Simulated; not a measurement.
# Rb: what changed settings do, part 2 of 2

The task: vary one input for Rb at random, run each variation, and where one fails, undo its changes one group at a time.

DFT PBE, scalar-relativistic, plane waves, PAW for the reference; the trials change it, as their inputs show. The steps go on from the part before.

These settings were drawn at random to show what each does; none of the numbers is a converged property of the crystal.

The input of step 2, to which the differences refer:

```yaml
crystal:
  lattice:
    - [0.0, 3.63988467, 3.63988467]
    - [3.63988467, 0.0, 3.63988467]
    - [3.63988467, 3.63988467, 0.0]
  atoms:
    - { symbol: Rb, position: [0.0, 0.0, 0.0] }
basis:
  ecutwfc: 420
kpoints:
  mp_grid: { grid: [4, 4, 4] }
hamiltonian:
  xc: pbe
scf:
  occupations: { method: gaussian, width: 0.1 }
output:
  forces: true
  stress: true
  eigenvalues: true
```

### Step 8. Trial 4

Edit input.yaml of step 2 so:

```diff
@@ -6,3 +6,3 @@
   atoms:
-    - { symbol: Rb, position: [0.0, 0.0, 0.0] }
+    - { symbol: Rb, position: [0.0068683495, 0.0068683495, -0.0068683495] }
 basis:
@@ -10,3 +10,3 @@
 kpoints:
-  mp_grid: { grid: [4, 4, 4] }
+  mp_grid: { grid: [1, 1, 1] }
 hamiltonian:
```

The run is started by

```console
$ dft run input.yaml --threads 1 --pin off --max-ram 1331MiB --backend cpu --events-out ev --progress --plain --runs-dir out
```

Output, shortened:

```text
Warning: RAYON_NUM_THREADS=1 ignored (pool sized by the plan → 1); use --threads N
[...]
Pseudopotentials: kind: paw
Pseudopotential: Rb, paw, valence charge 9, recommended cutoff 420 eV (normal), Rb.paw
Functional definition: PBE
[...]
Crystal: 1 atoms, lattice volume = 96.448 Å³
Basis set: ecut = 420 eV, 1893 PW (Γ), exchange–correlation on 72×72×72 points (8 copies of the dense FFT grid, shifted against one another)
Bands: 9, of which v1, the nominal top of the filled ones, is band 5 counted from 1 (4 counted from 0)
Symmetry: 48 space group operations
Space group: Fm-3m (ITA 225), of the structure as read, at distance tolerance 4.6e-5 Å
k-points: 1
[...]
SCF iter   1: F=—  HF=-3268.402725 eV  |F-HF|=—  |Δ(HF+E_count)|=         —  Δρ=9.64e-4  dr2=2.36e-3  ethr=1.77e-3  ⟨swp⟩=6.0  Hψ=68  notcnv=0
[...]
SCF iter   6: F=-3268.401743 eV  HF=-3268.401743 eV  |F-HF|=3.64e-12  |Δ(HF+E_count)|=   3.51e-9  Δρ=8.67e-8  dr2=5.52e-12  ethr=3.24e-11  ⟨swp⟩=3.0  Hψ=43  notcnv=0
[...]
SCF converged after 6 iterations
Free energy (F): -3268.401743 eV
[...]
E sigma→0 (E₀):  -3268.373533 eV
Entropy (-TS):   -0.056419 eV (-56.419 meV/atom)
Fermi energy:    -0.172708 eV
[...]
--- Forces (eV/Å), atoms counted from 1 ---
  atom   1  Rb     0.00000000    -0.00000000    -0.00000000
[...]
--- Stress (GPa, compression-positive) ---
       -0.499800       0.000000       0.000000
        0.000000      -0.499800       0.000000
        0.000000       0.000000      -0.499800
  P = ⅓ Tr σ = -0.4998 GPa (-4.998 kbar)
--- Band table (eV) ---
  k-point 0: bands = ["-27.1062", "-11.1708", "-11.1708", "-11.1708", "-0.1727", "5.2834", "5.2834", "5.2834", "6.5658"]
```

Run time: 2 s. Hardware: 1 thread of an x86-64 CPU, shared host; peak memory 0.29 GiB.

The run converges in 6 SCF iterations on 1 irreducible k-points: energy 1.08 eV per atom below the reference, pressure -0.50 GPa, no gap on the mesh.

### Step 9. Trial 5

Contents of input.yaml:

```yaml
crystal:
  lattice:
    - [0.0, 3.63988467, 3.63988467]
    - [3.63988467, 0.0, 3.63988467]
    - [3.63988467, 3.63988467, 0.0]
  atoms:
    - { symbol: Rb, position: [0.0, 0.0, 0.0] }
  symmetry: { tolerance: 0.001 }
basis:
  ecutwfc: 420
kpoints:
  mp_grid: { grid: [2, 2, 2] }
hamiltonian:
  xc: pbe
scf:
  occupations: { method: cold, width: "0.02 Ry" }
  n_extra_bands: 2
  max_iter: 80
  convergence: { dr2_threshold: "1e-11 eV" }
output:
  forces: true
  stress: true
  eigenvalues: true
```

The run is started by

```console
$ dft run input.yaml --threads 1 --pin off --max-ram 1331MiB --backend cpu --events-out ev --progress --plain --runs-dir out
```

Output, shortened:

```text
[...]
SCF converged after 8 iterations
Stability not checked: this state was not tested for a lower state beside it, because cold or Methfessel-Paxton smearing, or corrected tetrahedra, fill the levels in a way that the test cannot read (fill_not_monotonic; see scf.lower_state_search)
Free energy (F): -3267.044681 eV
[...]
E sigma→0 (E₀):  -3267.036324 eV
Entropy (-TS):   -0.025069 eV (-25.069 meV/atom)
Fermi energy:    1.997429 eV
[...]
--- Forces (eV/Å), atoms counted from 1 ---
  atom   1  Rb     0.00000000     0.00000000     0.00000000
[...]
--- Stress (GPa, compression-positive) ---
       -0.151673       0.000000       0.000000
        0.000000      -0.151673       0.000000
       -0.000000      -0.000000      -0.151673
  P = ⅓ Tr σ = -0.1517 GPa (-1.517 kbar)
--- Band table (eV) ---
  k-point 0: bands = ["-27.1172", "-11.1675", "-11.1675", "-11.1675", "-0.1174", "5.2732", "5.2732"]
[...]
```

Run time: 1.9 s. Hardware: 1 thread of an x86-64 CPU, shared host; peak memory 0.3 GiB.

The run converges in 8 SCF iterations on 3 irreducible k-points: energy 259 meV per atom above the reference, pressure -0.15 GPa, no gap on the mesh.

### Step 10. Trial 6

Edit input.yaml of step 2 so:

```diff
@@ -6,3 +6,3 @@
   atoms:
-    - { symbol: Rb, position: [0.0, 0.0, 0.0] }
+    - { symbol: Rb, position: [0.642, 0.957, 0.306] }
 basis:
@@ -14,3 +14,4 @@
 scf:
-  occupations: { method: gaussian, width: 0.1 }
+  occupations: { method: fermi_dirac, width: "0.01 Ry" }
+  n_extra_bands: 12
 output:
```

The run is started by

```console
$ dft run input.yaml --threads 1 --pin off --max-ram 1331MiB --backend cpu --events-out ev --progress --plain --runs-dir out
```

Output, shortened:

```text
[...]
SCF converged after 6 iterations
Free energy (F): -3267.347081 eV
[...]
E sigma→0 (E₀):  -3267.307846 eV
Entropy (-TS):   -0.078471 eV (-78.471 meV/atom)
Fermi energy:    1.739191 eV
[...]
--- Forces (eV/Å), atoms counted from 1 ---
  atom   1  Rb    -0.00000000    -0.00000000     0.00000000
[...]
--- Stress (GPa, compression-positive) ---
       -0.074448       0.000000       0.000000
        0.000000      -0.074448       0.000000
       -0.000000      -0.000000      -0.074448
  P = ⅓ Tr σ = -0.0744 GPa (-0.744 kbar)
--- Band table (eV; the first three rows and the last of 8) ---
  k-point 0: bands = ["-27.2168", "-11.2654", "-11.2654", "-11.2654", "-0.1881", "5.2491", "5.2491", "5.2491", "6.5285", "6.5285", "7.5889", "8.8180", "8.8180", "8.8180", "9.7552", "12.2677", "12.2677"]
[...]
```

Wall time 2.5 s (1 thread of an x86-64 CPU, shared host); peak memory 0.3 GiB.

The run converges in 6 SCF iterations on 8 irreducible k-points: energy 12.0 meV per atom below the reference, pressure -0.07 GPa, no gap on the mesh.

### Step 11. Trial 7

Contents of input.yaml:

```yaml
crystal:
  lattice:
    - [0.0, 3.63988467, 3.63988467]
    - [3.63988467, 0.0, 3.63988467]
    - [3.63988467, 3.63988467, 0.0]
  atoms:
    - { symbol: Rb, position: [0.0, 0.0, 0.0] }
basis:
  ecutwfc: "39 Ry"
kpoints:
  mp_grid: { grid: [2, 2, 2] }
hamiltonian:
  xc: pbesol
scf:
  occupations: { method: fermi_dirac, width: "1000 K" }
output:
  forces: false
  stress: false
  eigenvalues: true
```

The run is started by

```console
$ dft run input.yaml --threads 1 --pin off --max-ram 1331MiB --backend cpu --events-out ev --progress --plain --runs-dir out
```

Output, shortened:

```text
Warning: RAYON_NUM_THREADS=1 ignored (pool sized by the plan → 1); use --threads N
[...]
Pseudopotentials: kind: paw
Pseudopotential: Rb, paw, valence charge 9, recommended cutoff 420 eV (normal), Rb.paw
Functional definition: PBEsol
[...]
Crystal: 1 atoms, lattice volume = 96.448 Å³
Basis set: ecut = 530.622031796766 eV, 2685 PW (Γ)
Bands: 9, of which v1, the nominal top of the filled ones, is band 5 counted from 1 (4 counted from 0)
Symmetry: 48 space group operations
Space group: Fm-3m (ITA 225), of the structure as read, at distance tolerance 4.6e-5 Å
k-points: 3 of 8
[...]
SCF iter   1: F=—  HF=-3216.692618 eV  |F-HF|=—  |Δ(HF+E_count)|=         —  Δρ=2.59e-3  dr2=1.97e-2  ethr=1.77e-3  ⟨swp⟩=6.0  Hψ=208  notcnv=0
[...]
SCF iter   6: F=-3216.701318 eV  HF=-3216.701318 eV  |F-HF|=6.88e-10  |Δ(HF+E_count)|=   4.58e-8  Δρ=2.45e-6  dr2=2.55e-9  ethr=1.11e-9  ⟨swp⟩=4.0  Hψ=125  notcnv=0
[...]
SCF converged after 6 iterations
Free energy (F): -3216.701318 eV
[...]
E sigma→0 (E₀):  -3216.674824 eV
Entropy (-TS):   -0.052987 eV (-52.987 meV/atom)
Fermi energy:    1.892541 eV
[...]
--- Band table (eV) ---
  k-point 0: bands = ["-27.1435", "-11.1957", "-11.1957", "-11.1957", "-0.2069", "5.2143", "5.2143", "5.2143", "6.5305"]
[...]
```

Run time: 1.5 s. Hardware: 1 thread of an x86-64 CPU, shared host; peak memory 0.28 GiB.

The run converges in 6 SCF iterations on 3 irreducible k-points: no gap on the mesh.

### Step 12. The trials side by side

The summary covers parts 1 to 2.

```
trial                                                                                                keys drawn  first outcome                         set back  last run, energy against the reference (per atom)  its CPU time
    1  the band count, the structure, the wavefunction cutoff, the k-points, the occupations, the spin settings      converged                             none                                                n/a         6.1 s
    2                     the structure, the k-points, the outputs asked, the search for lower states, the task        refused  the k-points, the outputs asked                                           0.00 meV           2 s
    3                                                                      the outputs asked, the spin settings      converged                             none                                          -1.96 meV           4 s
    4                                                      the structure, the wavefunction cutoff, the k-points      converged                             none                                           -1.08 eV         1.2 s
    5                          the band count, the SCF limits, the k-points, the occupations, the symmetry keys      converged                             none                                            259 meV         1.4 s
    6                                                            the band count, the structure, the occupations      converged                             none                                          -12.0 meV         2.1 s
    7                 the wavefunction cutoff, the k-points, the occupations, the outputs asked, the functional      converged                             none                                                n/a         1.1 s
```

Of the 7 drawn inputs in this table 6 converged at once. Energies (at zero smearing) are compared only where functional, U, dispersion, potentials, charge, fields and number of atoms are the reference's. Settings here are deliberately varied, not converged.
